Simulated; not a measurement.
**C₂H₆FSi radical: single points with varied inputs**

How do the results and run time of C₂H₆FSi radical respond when the settings are drawn wide?

Program: an electronic-structure code, Gaussian basis. Level of theory: the settings change from run to run. These are calculated values, not measurements.

## 1. The relaxed structure

The geometry comes from an earlier relaxation with PBE0-D4 in a triple-zeta def2 set; it is a stationary point, not always the lowest conformer.

SMILES `CC[SiH]F`, 10 atoms, charge 0, spin multiplicity 2.

Atoms are counted from 1 here; the program's logs count them from 0.

Bond lengths: C1–C2 1.529 Å, C1–H5 1.092 Å, C1–H6 1.093 Å, C1–H7 1.093 Å, C2–Si3 1.871 Å, C2–H8 1.096 Å, C2–H9 1.094 Å, Si3–F4 1.611 Å, Si3–H10 1.496 Å. Angles: C2–C1–H5 111.3°, C2–C1–H6 111.1°, C2–C1–H7 111.5°, H5–C1–H6 107.7°, H5–C1–H7 107.6°, H6–C1–H7 107.6°, C1–C2–Si3 112.8°, C1–C2–H8 110.9°, C1–C2–H9 110.8°, Si3–C2–H8 107.1°, Si3–C2–H9 108.8°, H8–C2–H9 106.2°, C2–Si3–F4 108.5°, C2–Si3–H10 111.2°, F4–Si3–H10 106.3°.

## 2. CAM-B3LYP/def2-mTZVP

This run has restricted open-shell orbitals, D3(BJ) with three-body dispersion.

Contents of in.yaml:

```yaml
crystal:
  periodic: [false, false, false]
  atoms:
    - {symbol: C, position_ang: [-0.451392, 1.041848, 0.038724]}
    - {symbol: C, position_ang: [-0.376910, -0.395280, 0.556655]}
    - {symbol: Si, position_ang: [0.919746, -1.416971, -0.324103]}
    - {symbol: F, position_ang: [0.601769, -1.395497, -1.903379]}
    - {symbol: H, position_ang: [-0.702883, 1.067273, -1.023498]}
    - {symbol: H, position_ang: [-1.213480, 1.613729, 0.574834]}
    - {symbol: H, position_ang: [0.501320, 1.562054, 0.164449]}
    - {symbol: H, position_ang: [-0.131070, -0.414540, 1.624665]}
    - {symbol: H, position_ang: [-1.345904, -0.894285, 0.457217]}
    - {symbol: H, position_ang: [2.281904, -0.819532, -0.162564]}
basis:
  gaussian: {orbitals: def2-mTZVP}
magnetization: {spin_polarized: false, initial_magnetization: 1}
hamiltonian: {xc: {name: CAM-B3LYP}, dispersion: d3bjatm}
```

On the command line:

```bash
$ dft run in.yaml --threads 4 --pin off --events-out ev --progress --plain --max-ram 10444MiB
```

Standard output:

```text
Functional definition: CAM-B3LYP
  name "CAM-B3LYP"
  cite "Yanai, Tew & Handy, Chem. Phys. Lett. 393, 51 (2004) doi:10.1016/j.cplett.2004.06.011"
  cite "Iikura, Tsuneda, Yanai & Hirao, J. Chem. Phys. 115, 3540 (2001) doi:10.1063/1.1383587"
  cite "Becke, Phys. Rev. A 38, 3098 (1988) doi:10.1103/PhysRevA.38.3098"
  cite "Lee, Yang & Parr, Phys. Rev. B 37, 785 (1988) doi:10.1103/PhysRevB.37.785"
  cite "Vosko, Wilk & Nusair, Can. J. Phys. 58, 1200 (1980) doi:10.1139/p80-159"
  parameter alpha = 0.19
  parameter beta = 0.46
  parameter omega = 0.33/bohr
  parameter ac = 0.81
  # Exact exchange under (alpha + beta erf(omega r))/r, Becke's under what is left of 1/r.
  exchange = (1 - alpha - beta)*b88_x + beta*b88_x_sr(omega) + alpha*exact_x + beta*exact_x_lr(omega)
  correlation = (1 - ac)*vwn5_c + ac*lyp_c
898 factors; integrals over basis functions are off by at most 1.2e-3 eV
284 factors; integrals over basis functions are off by at most 1.0e-5 eV
mean field evaluation 1: about -12759.8332 eV, gradient 5.8e1 eV
mean field evaluation 2: about -12759.9266 eV, gradient 5.8e1 eV
mean field evaluation 4: about -12766.7160 eV, gradient 6.0e0 eV
mean field evaluation 8: about -12766.7901 eV, gradient 5.5e-1 eV
mean field evaluation 16: about -12766.7911 eV, gradient 9.7e-5 eV
mean field -12766.79107419 eV, -469.1709183347 hartree, gradient 3.2e-6 eV, S^2 0.750000; 0 other end points of the search recorded, 0 dependent functions left out
reference -12766.79120378 eV, -469.1709230969 hartree; 21, 20 occupied and 76, 77 virtual orbitals, 898 factors
Total energy: -12766.94009912 eV, -469.1763949000 hartree
```

Run time: 1.4 s. Hardware: 4 threads of Arm Neoverse V2, shared host.

## 3. wB97M-V/def2-TZVPD

Set apart from the defaults: multiplicity 4, the search for lower states set to light.

Edit in.yaml of step 2 so:

```diff
@@ -14,4 +14,6 @@
 basis:
-  gaussian: {orbitals: def2-mTZVP}
-magnetization: {spin_polarized: false, initial_magnetization: 1}
-hamiltonian: {xc: {name: CAM-B3LYP}, dispersion: d3bjatm}
+  gaussian: {orbitals: def2-TZVPD}
+magnetization: {spin_polarized: true, initial_magnetization: 3}
+hamiltonian: {xc: {name: wB97M-V}}
+scf: {lower_state_search: light}
+output: {forces: true}
```

The command is unchanged.

Standard output:

```text
Functional definition: wB97M-V
  name "wB97M-V"
  cite "Mardirossian & Head-Gordon, J. Chem. Phys. 144, 214110 (2016) doi:10.1063/1.4952647"
  cite "Becke, J. Chem. Phys. 107, 8554 (1997) doi:10.1063/1.475007"
  cite "Vydrov & Van Voorhis, J. Chem. Phys. 133, 244103 (2010) doi:10.1063/1.3521275"
  # Of w^i u^j: cxij and so on, Table III.
  parameter omega = 0.3/bohr
  parameter cx = 0.15
  parameter cx01 = 1.007
  parameter cx10 = 0.259
  parameter css00 = 0.443
  parameter css04 = -1.437
  parameter css10 = -4.535
  parameter css20 = -3.390
  parameter css43 = 4.278
  parameter cos00 = 1.000
  parameter cos10 = 1.358
  parameter cos20 = 2.924
  parameter cos21 = -8.812
  parameter cos60 = -1.390
  parameter cos61 = 9.142
  parameter b = 6.0
  parameter c = 0.01
  gx(w, u) = 1 - cx + cx01*u + cx10*w
  gss(w, u) = css00 + css04*u^4 + css10*w + css20*w^2 + css43*w^4*u^3
  gos(w, u) = cos00 + cos10*w + (cos20 + cos21*u)*w^2 + (cos60 + cos61*u)*w^6
  exchange = spin_sum(e_x_unif_sr(omega)*gx(b97_w, b97_u_x)) + cx*exact_x_sr(omega) + exact_x_lr(omega)
  correlation = spin_sum(e_c_pw_mod_same_spin*gss(b97_w, b97_u_same))
      + integral(e_c_pw_mod_opposite_spin*gos(b97_w_opposite, b97_u_opposite)) + vv10(b, c)
1135 factors; their error is unknown
432 factors; integrals over basis functions are off by at most 1.7e-5 eV
mean field evaluation 1: about -12753.5059 eV, gradient 3.4e1 eV
mean field evaluation 2: about -12754.0932 eV, gradient 3.6e1 eV
mean field evaluation 4: about -12758.7421 eV, gradient 2.3e0 eV
mean field evaluation 8: about -12758.9787 eV, gradient 3.8e-1 eV
mean field evaluation 16: about -12759.0237 eV, gradient 3.1e-1 eV
mean field evaluation 32: about -12759.0247 eV, gradient 1.2e-4 eV
mean field -12759.02474568 eV, -468.8855110263 hartree, gradient 1.9e-5 eV, S^2 3.755130; 6 other end points of the search recorded, 0 dependent functions left out
the calculation of the forces begins
reference -12759.02480962 eV, -468.8855133759 hartree; 22, 19 occupied and 189, 192 virtual orbitals, 1135 factors
Total energy: -12759.02480962 eV, -468.8855133759 hartree
Atom 0 at    -0.451392     1.041848     0.038724 Å, force     0.605594    -0.534131    -0.535330 eV/Å
Atom 1 at    -0.376910    -0.395280     0.556655 Å, force    -2.426852     3.896878     2.176329 eV/Å
Atom 2 at     0.919746    -1.416971    -0.324103 Å, force     1.611524    -4.004682    -0.215239 eV/Å
Atom 3 at     0.601769    -1.395497    -1.903379 Å, force    -0.553630     0.618241    -0.979583 eV/Å
Atom 4 at    -0.702883     1.067273    -1.023498 Å, force    -0.061116    -0.015554     0.062018 eV/Å
Atom 5 at    -1.213480     1.613729     0.574834 Å, force    -0.180873    -0.118413     0.264630 eV/Å
Atom 6 at     0.501320     1.562054     0.164449 Å, force    -0.116194    -0.039546     0.116643 eV/Å
Atom 7 at    -0.131070    -0.414540     1.624665 Å, force     0.414213    -0.112352    -0.379763 eV/Å
Atom 8 at    -1.345904    -0.894285     0.457217 Å, force     0.306692    -0.675178    -0.737957 eV/Å
Atom 9 at     2.281904    -0.819532    -0.162564 Å, force     0.400642     0.984737     0.228252 eV/Å
Dipole moment:    -0.517607     0.681068     0.471598 e Å
```

It took 39 s on 4 threads of Arm Neoverse V2, shared host; peak memory 1.1 GiB.

Largest force 5.081 eV/Å, dipole 4.69 D, ⟨S²⟩ 3.755.

## 4. SPW92/aug-cc-pVDZ

Options: high accuracy.

Edit in.yaml of step 3 so:

```diff
@@ -14,6 +14,6 @@
 basis:
-  gaussian: {orbitals: def2-TZVPD}
-magnetization: {spin_polarized: true, initial_magnetization: 3}
-hamiltonian: {xc: {name: wB97M-V}}
-scf: {lower_state_search: light}
+  gaussian: {orbitals: aug-cc-pVDZ}
+magnetization: {spin_polarized: true, initial_magnetization: 1}
+hamiltonian: {xc: {name: SPW92}}
+accuracy: high
 output: {forces: true}
```

Launched as before.

Standard output (excerpt; [...] marks lines left out):

```text
Functional definition: SPW92
  name "SPW92"
  cite "Dirac, Proc. Camb. Phil. Soc. 26, 376 (1930) doi:10.1017/S0305004100016108"
  cite "Slater, Phys. Rev. 81, 385 (1951) doi:10.1103/PhysRev.81.385"
  cite "Perdew & Wang, Phys. Rev. B 45, 13244 (1992) doi:10.1103/PhysRevB.45.13244"
[...]
3001 factors; integrals over basis functions are off by at most 3.7e-9 eV
[...]
mean field -12696.97507325 eV, -466.6052276232 hartree, gradient 1.7e-8 eV, S^2 0.750921; 0 other end points of the search recorded, 0 dependent functions left out
[...]
reference -12696.97508290 eV, -466.6052279776 hartree; 21, 20 occupied and 129, 130 virtual orbitals, 3001 factors
Total energy: -12696.97508290 eV, -466.6052279776 hartree
Atom 0 at    -0.451392     1.041848     0.038724 Å, force     0.092532    -0.661114     0.177317 eV/Å
Atom 1 at    -0.376910    -0.395280     0.556655 Å, force     0.174199     0.432512    -0.410858 eV/Å
Atom 2 at     0.919746    -1.416971    -0.324103 Å, force     0.013814    -0.285064     1.516686 eV/Å
Atom 3 at     0.601769    -1.395497    -1.903379 Å, force    -0.319765     0.071946    -1.544802 eV/Å
Atom 4 at    -0.702883     1.067273    -1.023498 Å, force    -0.125992     0.014006    -0.539004 eV/Å
Atom 5 at    -1.213480     1.613729     0.574834 Å, force    -0.383867     0.277890     0.273657 eV/Å
Atom 6 at     0.501320     1.562054     0.164449 Å, force     0.480457     0.259965     0.061606 eV/Å
Atom 7 at    -0.131070    -0.414540     1.624665 Å, force     0.140141    -0.040151     0.507098 eV/Å
Atom 8 at    -1.345904    -0.894285     0.457217 Å, force    -0.465953    -0.259329    -0.051359 eV/Å
Atom 9 at     2.281904    -0.819532    -0.162564 Å, force     0.394434     0.189340     0.009659 eV/Å
Dipole moment:    -0.119995     0.184699     0.326424 e Å
```

Wall time 4.9 s (4 threads of Arm Neoverse V2, shared host); peak memory 0.63 GiB.

Largest force 1.579 eV/Å, dipole 1.89 D, ⟨S²⟩ 0.751.

## 5. B3LYP5/def2-SVP

This run has the search for lower states set to full.

Edit in.yaml of step 4 so:

```diff
@@ -14,6 +14,6 @@
 basis:
-  gaussian: {orbitals: aug-cc-pVDZ}
+  gaussian: {orbitals: def2-SVP}
 magnetization: {spin_polarized: true, initial_magnetization: 1}
-hamiltonian: {xc: {name: SPW92}}
-accuracy: high
+hamiltonian: {xc: {name: B3LYP5}}
+scf: {lower_state_search: full}
 output: {forces: true}
```

The command is unchanged.

Standard output (excerpt; [...] marks lines left out):

```text
Functional definition: B3LYP5
  name "B3LYP5"
  cite "Stephens, Devlin, Chabalowski & Frisch, J. Phys. Chem. 98, 11623 (1994) doi:10.1021/j100096a001"
  cite "Becke, Phys. Rev. A 38, 3098 (1988) doi:10.1103/PhysRevA.38.3098"
  cite "Lee, Yang & Parr, Phys. Rev. B 37, 785 (1988) doi:10.1103/PhysRevB.37.785"
  cite "Vosko, Wilk & Nusair, Can. J. Phys. 58, 1200 (1980) doi:10.1139/p80-159"
[...]
896 factors; integrals over basis functions are off by at most 1.6e-3 eV
[...]
mean field -12756.83509589 eV, -468.8050428807 hartree, gradient 5.3e-5 eV, S^2 0.751074; 3 other end points of the search recorded, 0 dependent functions left out
[...]
reference -12756.83532211 eV, -468.8050511940 hartree; 21, 20 occupied and 69, 70 virtual orbitals, 896 factors
Total energy: -12756.83532211 eV, -468.8050511940 hartree
Atom 0 at    -0.451392     1.041848     0.038724 Å, force    -0.031155    -0.070719     0.051325 eV/Å
Atom 1 at    -0.376910    -0.395280     0.556655 Å, force     0.038814     0.088703    -0.033017 eV/Å
Atom 2 at     0.919746    -1.416971    -0.324103 Å, force     0.366586    -0.332278     0.797825 eV/Å
Atom 3 at     0.601769    -1.395497    -1.903379 Å, force    -0.229599     0.011815    -1.021106 eV/Å
Atom 4 at    -0.702883     1.067273    -1.023498 Å, force    -0.076526     0.018659    -0.326848 eV/Å
Atom 5 at    -1.213480     1.613729     0.574834 Å, force    -0.230413     0.202034     0.153426 eV/Å
Atom 6 at     0.501320     1.562054     0.164449 Å, force     0.281959     0.182388     0.034716 eV/Å
Atom 7 at    -0.131070    -0.414540     1.624665 Å, force     0.052092    -0.011624     0.313435 eV/Å
Atom 8 at    -1.345904    -0.894285     0.457217 Å, force    -0.288976    -0.151397    -0.018414 eV/Å
Atom 9 at     2.281904    -0.819532    -0.162564 Å, force     0.117218     0.062420     0.048658 eV/Å
Dipole moment:    -0.108442     0.112829     0.326805 e Å
```

Wall time 2.7 s (4 threads of Arm Neoverse V2, shared host).

Largest force 1.047 eV/Å, dipole 1.74 D, ⟨S²⟩ 0.751.

(Part 1 of 2 ends here.)
